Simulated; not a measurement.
# C3H5ClSi: trial inputs and their diagnosis

Aim: try 3 inputs for C3H5ClSi as typed, read how each ends, and find what has to change.

Method: the settings change from run to run; program: unnamed code, Gaussian basis.

## (1) The geometry

An earlier PBE0-D4 in a triple-zeta def2 set relaxation fixed the geometry.

SMILES `CC1=C(Cl)[SiH2]1`, 10 atoms, charge 0, spin multiplicity 1.

Atoms are counted from 1 here; the program's logs count them from 0.

Bond lengths: C1–C2 1.476 Å, C1–H6 1.093 Å, C1–H7 1.093 Å, C1–H8 1.093 Å, C2–C3 1.329 Å, C2–Si5 1.828 Å, C3–Cl4 1.707 Å, C3–Si5 1.797 Å, Si5–H9 1.484 Å, Si5–H10 1.484 Å. Angles: C2–C1–H6 110.5°, C2–C1–H7 110.5°, C2–C1–H8 111.4°, H6–C1–H7 106.8°, H6–C1–H8 108.7°, H7–C1–H8 108.7°, C1–C2–C3 138.6°, C1–C2–Si5 154.1°, C3–C2–Si5 67.3°, C2–C3–Cl4 134.7°, C2–C3–Si5 69.7°, Cl4–C3–Si5 155.6°, C2–Si5–C3 43.0°, C2–Si5–H9 121.9°, C2–Si5–H10 121.8°, C3–Si5–H9 121.9°, C3–Si5–H10 121.9°, H9–Si5–H10 110.9°.

## (2) Try 1

in.yaml

```yaml
crystal:
  periodic: [false, false, false]
  atoms:
    - {symbol: C, position_ang: [-1.111759, -0.987380, 0.565766]}
    - {symbol: C, position_ang: [-0.120086, -0.098002, 0.014826]}
    - {symbol: C, position_ang: [0.450202, 0.290193, -1.151818]}
    - {symbol: Cl, position_ang: [0.142620, -0.156192, -2.756720]}
    - {symbol: Si, position_ang: [1.272023, 1.121688, 0.160220]}
    - {symbol: H, position_ang: [-0.656924, -1.726656, 1.192325]}
    - {symbol: H, position_ang: [-1.887937, -0.369796, 1.139985]}
    - {symbol: H, position_ang: [-1.650953, -1.462985, -0.244527]}
    - {symbol: H, position_ang: [0.963114, 2.568249, 0.486230]}
    - {symbol: H, position_ang: [2.650125, 0.772955, 0.581818]}
basis:
  gaussian: {orbitals: def2-mTZVPP}
hamiltonian: {xc: {name: HF}}
correlation: {method: mp2, frozen_orbitals: {C: 0}}
output: {forces: true}
```

The run is started by

```
> dft run in.yaml --threads 4 --pin off --events-out ev --progress --plain --max-ram 10444MiB
```

The program printed:

```text
Functional definition: HF
  name "HF"
  cite "Fock, Z. Phys. 61, 126 (1930) doi:10.1007/BF01340294"
  parent pbe
  exchange = exact_x
  correlation = 0
Error: "frozen_orbitals" has no count for Cl
```

Run time: 0.05 s. Hardware: 4 threads of Intel Xeon Platinum 8488C, shared host.

**Diagnosis.** The program refused the input. Frozen orbitals are typed for one element alone, and the program wants a count for each. Its coordinates are also moved off the relaxed structure (shortest distance 1.07 Å, against 1.09 Å), and have to be restored too. Fix: leave frozen_orbitals out, or give every element a count that its core really has.

## (3) Try 2

in.yaml

```yaml
crystal:
  periodic: [false, false, false]
  atoms:
    - {symbol: C, position_ang: [-0.772403, -0.690389, 0.393611]}
    - {symbol: C, position_ang: [-0.051114, -0.055127, 0.014222]}
    - {symbol: C, position_ang: [0.291469, 0.197604, -0.812711]}
    - {symbol: Cl, position_ang: [0.050697, -0.088020, -1.945334]}
    - {symbol: Si, position_ang: [0.883686, 0.813179, 0.111091]}
    - {symbol: H, position_ang: [-0.458184, -1.196693, 0.748745]}
    - {symbol: H, position_ang: [-1.291189, -0.254364, 0.795367]}
    - {symbol: H, position_ang: [-1.131350, -0.917816, -0.164358]}
    - {symbol: H, position_ang: [0.685515, 1.552507, 0.274835]}
    - {symbol: H, position_ang: [1.579366, 0.475398, 0.416034]}
basis:
  gaussian: {orbitals: def2-TZVPD}
magnetization: {spin_polarized: true, initial_magnetization: 0}
hamiltonian: {xc: {name: SPW92}}
```

The command is unchanged.

The program printed:

```text
Functional definition: SPW92
  name "SPW92"
  cite "Dirac, Proc. Camb. Phil. Soc. 26, 376 (1930) doi:10.1017/S0305004100016108"
  cite "Slater, Phys. Rev. 81, 385 (1951) doi:10.1103/PhysRev.81.385"
  cite "Perdew & Wang, Phys. Rev. B 45, 13244 (1992) doi:10.1103/PhysRevB.45.13244"
  exchange = slater_x
  correlation = pw_c
1332 factors; their error is unknown
mean field evaluation 1: about -23320.2292 eV, gradient 1.5e2 eV
mean field evaluation 2: about -22543.4118 eV, gradient 3.3e2 eV
mean field evaluation 4: about -23403.0161 eV, gradient 2.3e1 eV
mean field evaluation 8: about -23405.3420 eV, gradient 1.6e-1 eV
mean field evaluation 16: about -23405.3246 eV, gradient 6.4e-4 eV
mean field -23405.32455938 eV, -860.1298128583 hartree, gradient 1.5e-5 eV, S^2 0.000000; 0 other end points of the search recorded, 1 dependent functions left out
reference -23405.32461771 eV, -860.1298150019 hartree; 27, 27 occupied and 217, 217 virtual orbitals, 1332 factors
Total energy: -23405.32461771 eV, -860.1298150019 hartree
```

It took 2.8 s on 4 threads of Intel Xeon Platinum 8488C, shared host.

What is wrong: The run converged, but a converged run isn't a right one. The geometry is squeezed well below its size. The shortest distance is 0.69 Å (C1–H6), against 1.09 Å in the relaxed molecule. Its energy is no property of the relaxed molecule. Fix: use the relaxed coordinates.

## (4) Try 3

in.yaml

```yaml
crystal:
  periodic: [false, false, false]
  atoms:
    - {symbol: C, position_ang: [-1.379291, -1.232837, 0.702877]}
    - {symbol: C, position_ang: [-0.091275, -0.098441, 0.025397]}
    - {symbol: C, position_ang: [0.520480, 0.352865, -1.451270]}
    - {symbol: Cl, position_ang: [0.105618, -0.183375, -3.473811]}
    - {symbol: Si, position_ang: [1.578010, 1.452105, 0.198377]}
    - {symbol: H, position_ang: [-0.818185, -2.136952, 1.559885]}
    - {symbol: H, position_ang: [-2.305694, -0.529926, 1.420299]}
    - {symbol: H, position_ang: [-2.020268, -1.912118, -0.293496]}
    - {symbol: H, position_ang: [1.224133, 3.234390, 0.572572]}
    - {symbol: H, position_ang: [3.290346, 0.990413, 0.742917]}
basis:
  gaussian: {orbitals: aug-cc-pVDZ, final_grid: {core_spheres: 20, valence_spheres: 16, degree: 47}}
hamiltonian: {xc: {name: HF}}
correlation: {method: mp2, frozen_orbitals: {C: 0}}
scf: {lower_state_search: full}
output: {forces: true}
```

The command is unchanged.

The program printed:

```text
Functional definition: HF
  name "HF"
  cite "Fock, Z. Phys. 61, 126 (1930) doi:10.1007/BF01340294"
  parent pbe
  exchange = exact_x
  correlation = 0
Error: "frozen_orbitals" has no count for Cl
```

Wall time 0.05 s (4 threads of Intel Xeon Platinum 8488C, shared host).

What is wrong: Refused before any calculation. Frozen orbitals are typed for one element alone, and the program wants a count for each. Its coordinates are also moved off the relaxed structure (shortest distance 1.37 Å, against 1.09 Å), and have to be restored too. Fix: leave frozen_orbitals out, or give every element a count that its core really has.

## (5) How the tries ended

```csv
try,level,ended,cause,time
1,MP2/def2-mTZVPP,refused,"frozen orbitals are typed for one element alone, and the program wants a count for each",0.05 s
2,SPW92/def2-TZVPD,converged,the geometry is squeezed well below its size,2.8 s
3,MP2/aug-cc-pVDZ,refused,"frozen orbitals are typed for one element alone, and the program wants a count for each",0.05 s
```

In words: 2 refused, 1 converged. A refusal costs next to no computing time. The dangerous case is the input that converges on a wrong geometry, charge, spin, basis or grid: often only a look at the input shows it.
